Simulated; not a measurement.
KLuO3:

```
Lu K O
1.0
     4.37563    0.00000    0.00000
     0.00000    4.37563    0.00000
     0.00000    0.00000    4.37563
Lu K O
1 1 3
Direct
  0.50000 0.50000 0.50000
  0.00000 0.00000 0.00000
  0.00000 0.50000 0.50000
  0.50000 0.00000 0.50000
  0.50000 0.50000 0.00000
```

The cell comes from a database or a generator and needn't be the stable form of this composition.

| Property | Result |
| --- | --- |
| Program | unnamed code |
| Task | single point |
| Functional | PBE |
| Potentials or basis | built-in PAW |
| Cutoff | 420 eV (not typed: the program's choice for these potentials) |
| k mesh | 6 × 6 × 6 |
| Occupations | fermi-dirac, width 0.05 eV |
| Spin | no spin polarisation |

On this cell: pressure -2.5 GPa; largest force zero by symmetry; band gap on the k mesh none (metal or under the smearing width).

The same run follows on a disturbed copy (atoms moved at random, drawn with an rms of 0.05 Å):

```xyz
5
Lattice="4.3756 0.0000 0.0000 0.0000 4.3756 0.0000 0.0000 0.0000 4.3756" Properties=species:S:1:pos:R:3 pbc="T T T"
Lu    2.2411    2.1783    2.1290
K     0.0068   -0.0085    0.0714
O     0.0204    2.1894    2.2023
O     2.1395   -0.0667    2.1886
O     2.1857    2.1810    0.0531
```

Question: What changes?

Answer: The energy (extrapolated to zero smearing) moves by +19.9 meV/atom; pressure -1.9 GPa; largest force 1.384 eV/Å; band gap on the k mesh none (metal or under the smearing width).

Forces on the atoms (eV/Å):
```
Lu  -0.473 -0.425  1.229
K    0.074 -0.026 -0.153
O    0.160 -0.073 -0.047
O    0.152  0.587 -0.025
O    0.087 -0.062 -1.004
```

Stress tensor (GPa, compression positive):
```
-2.34 -0.08  0.08
-0.08 -2.17  0.05
 0.08  0.05 -1.13
```

Cost: of two timed runs behind this (PBE single point; inputs of 5 atoms), the shorter took 4.2 s of wall time and the longer 39 s, on 2 threads of Intel Xeon at 2.5 GHz (Skylake/Cascade Lake). Launch command: `dft run input.yaml --threads 2 --pin off --max-ram 5120MiB --backend cpu --events-out ev --progress --plain --runs-dir out`. The hosts were shared, so the times are rough. The program was a development build.
